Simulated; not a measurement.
# YPd3: response to strain

Aim: deform YPd3 (equal xx and yy strain of -1 %) and compute stress, forces and field gradients with LAPW, PAW and all-electron datasets made for the crystal.

Method: DFT LDA, scalar-relativistic.

## 1. The system as given

It takes space group Pm-3m (No. 221, cubic). The conventional cell has a = 4.068 Å, b = 4.068 Å, c = 4.068 Å, α = 90.00°, β = 90.00°, γ = 90.00°. Around Y (site symmetry m-3m) lie 12 Pd at 2.88 Å. Around Pd (site symmetry 4/mmm) lie 4 Y at 2.88 Å and 8 Pd at 2.88 Å.

Coordinates:

```
CELL_PARAMETERS angstrom
4.06800 0.00000 0.00000
0.00000 4.06800 0.00000
0.00000 0.00000 4.06800
ATOMIC_POSITIONS crystal
Y 0.00000 0.00000 0.00000
Pd 0.00000 0.50000 0.50000
Pd 0.50000 0.00000 0.50000
Pd 0.50000 0.50000 0.00000
```

Atoms are numbered in the order of the input: Y1, Pd2, Pd3, Pd4.

## 2. The deformed structure

Space group Pm-3m before, P4/mmm after.

## 3. Full-potential LAPW

File input.yaml:

```yaml
crystal:
  lattice:
    - [4.02732, 0.0, 0.0]
    - [0.0, 4.02732, 0.0]
    - [0.0, 0.0, 4.068]
  atoms:
    - { symbol: "Y", position: [0.0, 0.0, 0.0] }
    - { symbol: Pd, position: [0.0, 0.5, 0.5] }
    - { symbol: Pd, position: [0.5, 0.0, 0.5] }
    - { symbol: Pd, position: [0.5, 0.5, 0.0] }
kpoints:
  mp_grid: { grid: [8, 8, 8] }
  band_path:
    path:
      - [0.0, 0.0, 0.0]
      - [0.0, 0.5, 0.0]
      - [0.5, 0.5, 0.0]
      - [0.0, 0.0, 0.0]
      - [0.0, 0.0, 0.5]
      - [0.0, 0.5, 0.5]
      - [0.5, 0.5, 0.5]
      - [0.0, 0.0, 0.5]
      - [0.0, 0.5, 0.0]
    npoints: 5
scf:
  occupations: { method: fermi_dirac, width: 0.05 }
hamiltonian:
  xc: lda
  pseudopotentials: { kind: all_electron, lapw: { basis_error: 0.001 } }
output:
  forces: true
  stress: true
  eigenvalues: true
```

Launch:

```sh
$ dft run input.yaml --threads 1 --pin off --max-ram 4096MiB --backend cpu --events-out ev --progress --plain --runs-dir out
```

The log of the run, shortened:

```text
LAPW: plane waves up to 8.047 Å⁻¹, error target 1.0e-3 eV per atom; small_component_spin mean_spin; Y in spheres of 1.424 Å, 27 of its electrons in bands, Dirac shells []; Pd in spheres of 1.424 Å, 28 of its electrons in bands, Dirac shells []
[...]
Pseudopotentials: kind: all_electron
Pseudopotential: Y, LAPW, valence charge 27, Koelling and Harmon's equation, gaussian nucleus
Pseudopotential: Pd, LAPW, valence charge 28, Koelling and Harmon's equation, gaussian nucleus
Functional definition: SPW92
[...]
Crystal: 4 atoms, lattice volume = 65.980 Å³
Basis set: ecut = 246.7033570544724 eV, 595 PW (Γ), exchange–correlation at level 2
Bands: 67, of which v1, the nominal top of the filled ones, is band 56 counted from 1 (55 counted from 0)
Symmetry: 16 space group operations
Space group: P4/mmm (ITA 123), of the structure as read, at distance tolerance 4.0e-5 Å
k-points: 75 of 512
[...]
SCF iter   1: F=—  HF=-503562.984298 eV  |F-HF|=—  |Δ(HF+E_count)|=         —  Δρ=8.93e-2  dr2=1.10e1  ethr=9.93e-3  ⟨swp⟩=2.0  Hψ=30249  notcnv=0
[...]
the basis was enlarged: its passes take 643.0 KiB over the memory plan, 1 of 1 planned eigensolver slots
[...]
SCF iter  13: F=-503555.582715 eV  HF=-503555.582715 eV  |F-HF|=6.05e-9  |Δ(HF+E_count)|=   8.02e-8  Δρ=2.43e-6  dr2=4.67e-9  ethr=2.14e-10  ⟨swp⟩=2.0  Hψ=14698  notcnv=0
[...]
NSCF: frozen V_eff on 41 k-points
SCF converged after 13 iterations
Free energy (F): -503555.582715 eV
[...]
E sigma→0 (E₀):  -503555.576465 eV
Entropy (-TS):   -0.012501 eV (-3.125 meV/atom)
Fermi energy:    19.538991 eV
[...]
--- Forces (eV/Å), atoms counted from 1 ---
  atom   1  Y      0.00000000    -0.00000000     0.00000000
  atom   2  Pd    -0.00000000     0.00000000     0.00000000
  atom   3  Pd    -0.00000000     0.00000000     0.00000000
  atom   4  Pd    -0.00000000     0.00000000     0.00000000
[...]
--- Stress (GPa, compression-positive) ---
       -2.607387       0.000000       0.000000
        0.000000      -2.607387       0.000000
        0.000000       0.000000      -3.557460
  P = ⅓ Tr σ = -2.9241 GPa (-29.241 kbar)
--- Band table (eV; the first three rows and the last of 75) ---
[...]
```

Wall time 2.5 min (1 thread of Arm Neoverse V2, shared host); peak memory 0.89 GiB.

Read from it: pressure -2.92 GPa; no gap.

## 4. Frozen-core PAW

File input.yaml:

```yaml
crystal:
  lattice:
    - [4.02732, 0.0, 0.0]
    - [0.0, 4.02732, 0.0]
    - [0.0, 0.0, 4.068]
  atoms:
    - { symbol: "Y", position: [0.0, 0.0, 0.0] }
    - { symbol: Pd, position: [0.0, 0.5, 0.5] }
    - { symbol: Pd, position: [0.5, 0.0, 0.5] }
    - { symbol: Pd, position: [0.5, 0.5, 0.0] }
kpoints:
  mp_grid: { grid: [8, 8, 8] }
scf:
  occupations: { method: fermi_dirac, width: 0.05 }
hamiltonian:
  xc: lda
  pseudopotentials: { kind: paw }
output:
  forces: true
  stress: true
  eigenvalues: true
  efg: { contact_densities: true }
  write_density: true
  write_potential: true
  elf: true
  volumetric_format: npy
```

Launch:

```sh
$ dft run input.yaml --threads 1 --pin off --max-ram 4096MiB --backend cpu --events-out ev --progress --plain --runs-dir out
```

The log of the run, shortened:

```text
Y, Pd: output.efg is read without spin–orbit coupling, which moves field gradients at and beside such atoms by some per cent and up to a factor of two; PAW files take it under magnetization.noncollinear and magnetization.spin_orbit
[...]
Pseudopotentials: kind: paw
Pseudopotential: Y, paw, valence charge 11, recommended cutoff 420 eV (normal)
Pseudopotential: Pd, paw, valence charge 18, recommended cutoff 420 eV (normal)
[... 1 set-up line as earlier in the session ...]
[...]
Crystal: 4 atoms, lattice volume = 65.980 Å³
Basis set: ecut = 420 eV, 1325 PW (Γ)
Bands: 39, of which v1, the nominal top of the filled ones, is band 33 counted from 1 (32 counted from 0)
[... 2 set-up lines as earlier in the session ...]
k-points: 75 of 512
[...]
--- Stress (GPa, compression-positive) ---
       -2.606252       0.000000       0.000000
        0.000000      -2.606252       0.000000
        0.000000       0.000000      -3.555877
  P = ⅓ Tr σ = -2.9228 GPa (-29.228 kbar)
--- PAW observables at the nuclei: V_zz in 10²¹ V/m², potentials from the cell's mean, atoms counted from 1 ---
  atom   1  Y  V_zz =    -0.021464   η = 0.0000   by run symmetry: allowed
            electrostatic potential = -5725.041172 V   contact ρ = 441943.723362 e/Å³
  atom   2  Pd V_zz =    -9.231186   η = 0.0375   by run symmetry: allowed
            electrostatic potential = -7254.146815 V   contact ρ = 862109.633170 e/Å³
  atom   3  Pd V_zz =    -9.231186   η = 0.0375   by run symmetry: allowed
            electrostatic potential = -7254.146815 V   contact ρ = 862109.633170 e/Å³
  atom   4  Pd V_zz =    -9.533055   η = 0.0000   by run symmetry: allowed
            electrostatic potential = -7254.130194 V   contact ρ = 862109.939021 e/Å³
--- Band table (eV; the first three rows and the last of 75) ---
[...]
```

It took 13 s on 1 thread of Arm Neoverse V2, shared host; peak memory 0.46 GiB.

This run gives: pressure -2.92 GPa; no gap; Vzz Y1 -0.02 (η = 0.00), Pd2 -9.23 (η = 0.04), Pd4 -9.53 (η = 0.00) (10²¹ V/m²).

Density in a lattice plane of the grid's cell (edges 4.03 and 4.07 Å, at 0.000 of the third edge), which holds Y and Pd.

Ten even steps from '0' (0.11 e/Å³) to '9' (13.66 e/Å³):
```
222210000000000000001222
222100000000000000000122
111000000000000000000011
000000000000000000000000
000000000000000000000000
000000000001110000000000
000000000123332100000000
000000001356765310000000
000000002578987520000000
000000012589998521000000
000000002578987520000000
000000001356765310000000
000000000123332100000000
000000000001110000000000
000000000000000000000000
000000000000000000000000
111000000000000000000011
222100000000000000000122
222210000000000000001222
222210000000000000001222
```
Columns run along the first of these edges and rows up along the second, over one cell in 24 and 20 even steps from the bottom left corner. Atoms in the plane (fractional): Y at (0.00, 0.00), Pd at (0.50, 0.50).

ELF in the same plane.

Values, 12 rows by 12 columns:
```
0.71 0.82 0.79 0.32 0.10 0.19 0.23 0.19 0.10 0.32 0.79 0.82
0.83 0.78 0.50 0.15 0.16 0.23 0.24 0.23 0.16 0.15 0.50 0.78
0.41 0.30 0.14 0.16 0.26 0.29 0.30 0.29 0.26 0.16 0.14 0.30
0.09 0.10 0.17 0.26 0.38 0.50 0.52 0.50 0.38 0.26 0.17 0.10
0.16 0.19 0.23 0.30 0.50 0.51 0.43 0.51 0.50 0.30 0.23 0.19
0.21 0.23 0.24 0.31 0.52 0.43 0.27 0.43 0.52 0.31 0.24 0.23
0.16 0.19 0.23 0.30 0.50 0.51 0.43 0.51 0.50 0.30 0.23 0.19
0.09 0.10 0.17 0.26 0.38 0.50 0.52 0.50 0.38 0.26 0.17 0.10
0.41 0.30 0.14 0.16 0.26 0.29 0.30 0.29 0.26 0.16 0.14 0.30
0.83 0.78 0.50 0.15 0.16 0.23 0.24 0.23 0.16 0.15 0.50 0.78
0.71 0.82 0.79 0.32 0.10 0.19 0.23 0.19 0.10 0.32 0.79 0.82
0.34 0.71 0.83 0.43 0.08 0.16 0.21 0.16 0.08 0.43 0.83 0.71
```
Columns run along the first of these edges and rows up along the second, over one cell in 12 and 12 even steps from the bottom left corner. Atoms in the plane (fractional): Y at (0.00, 0.00), Pd at (0.50, 0.50).

Both are smooth fields of the valence electrons: close to the nuclei they are not physical.

## 5. All-electron PAW on datasets made for the crystal

input.yaml, as its differences from that of step 4:

```diff
@@ -16,3 +16,3 @@
   xc: lda
-  pseudopotentials: { kind: paw }
+  pseudopotentials: { kind: all_electron, datasets: crystal }
 output:
@@ -22,5 +22 @@
   efg: { contact_densities: true }
-  write_density: true
-  write_potential: true
-  elf: true
-  volumetric_format: npy
```

Launch:

```sh
$ dft run input.yaml --threads 1 --pin off --max-ram 4096MiB --backend cpu --events-out ev --progress --plain --runs-dir out
```

The log of the run, shortened:

```text
[...]
band count auto-derived: 41 (N_el = 65.0; filled up to band 33; 39 by the electrons, moments and atoms)
Y, Pd: output.efg is read without spin–orbit coupling, which moves field gradients at and beside such atoms by some per cent and up to a factor of two; PAW files take it under magnetization.noncollinear and magnetization.spin_orbit
[...]
[... 1 set-up line as earlier in the session ...]
Pseudopotential: Y, paw, valence charge 11, recommended cutoff 260 eV (normal), Koelling and Harmon's equation, gaussian nucleus
Pseudopotential: Pd, paw, valence charge 18, recommended cutoff 260 eV (normal), Koelling and Harmon's equation, gaussian nucleus
[... 1 set-up line as earlier in the session ...]
[...]
Crystal: 4 atoms, lattice volume = 65.980 Å³
Basis set: ecut = 260 eV, 619 PW (Γ)
Bands: 41, of which v1, the nominal top of the filled ones, is band 33 counted from 1 (32 counted from 0)
[...]
--- Stress (GPa, compression-positive) ---
       -2.605874       0.000000       0.000000
        0.000000      -2.605874       0.000000
        0.000000       0.000000      -3.556225
  P = ⅓ Tr σ = -2.9227 GPa (-29.227 kbar)
--- PAW observables at the nuclei: V_zz in 10²¹ V/m², potentials from the cell's mean, atoms counted from 1 ---
  atom   1  Y  V_zz =    -0.022726   η = 0.0000   by run symmetry: allowed
            electrostatic potential = -5720.874883 V   contact ρ = 442003.793882 e/Å³
  atom   2  Pd V_zz =    -9.127542   η = 0.0380   by run symmetry: allowed
            electrostatic potential = -7250.106167 V   contact ρ = 862100.444109 e/Å³
  atom   3  Pd V_zz =    -9.127542   η = 0.0380   by run symmetry: allowed
            electrostatic potential = -7250.106168 V   contact ρ = 862100.444115 e/Å³
  atom   4  Pd V_zz =    -9.427239   η = -0.0000   by run symmetry: allowed
            electrostatic potential = -7250.090580 V   contact ρ = 862100.777136 e/Å³
--- Band table (eV; the first three rows and the last of 75) ---
[...]
```

It took 38 s on 1 thread of Arm Neoverse V2, shared host; peak memory 0.85 GiB.

Result: pressure -2.92 GPa; no gap; Vzz Y1 -0.02 (η = 0.00), Pd2 -9.13 (η = 0.04), Pd4 -9.43 (η = 0.00) (10²¹ V/m²).

## 6. Stress and forces compared

Stress (GPa, compression positive):

| method | xx | yy | zz | yz | xz | xy |
| --- | --- | --- | --- | --- | --- | --- |
| LAPW | -2.61 | -2.61 | -3.56 | 0.00 | 0.00 | 0.00 |
| PAW | -2.61 | -2.61 | -3.56 | 0.00 | 0.00 | 0.00 |
| crystal datasets | -2.61 | -2.61 | -3.56 | 0.00 | 0.00 | 0.00 |

| method | pressure (GPa) | Vzz Y1 (10²¹ V/m²) | Vzz Pd2 (10²¹ V/m²) | Vzz Pd4 (10²¹ V/m²) | SCF cycles, by the record's count |
| --- | --- | --- | --- | --- | --- |
| LAPW | -2.92 | – | – | – | 13 |
| PAW | -2.92 | -0.02 | -9.23 | -9.53 | 6 |
| crystal datasets | -2.92 | -0.02 | -9.13 | -9.43 | 11 |

## 7. Summary of results

```
                                 quantity                                              value
                                 pressure  LAPW -2.92, PAW -2.92, crystal datasets -2.92 GPa
largest shear or deviatoric stress (LAPW)                                           0.63 GPa
```

The largest part of the stress beyond the pressure is 0.63 GPa in size, in the zz component; the atoms are carried along and not relaxed. No run of the undeformed cell stands beside it, so pressure and stress hold what the given cell had before the change, as far as its symmetry allows. PAW: stress within 0.01 GPa of LAPW. Crystal datasets: stress within 0.01 GPa of LAPW.
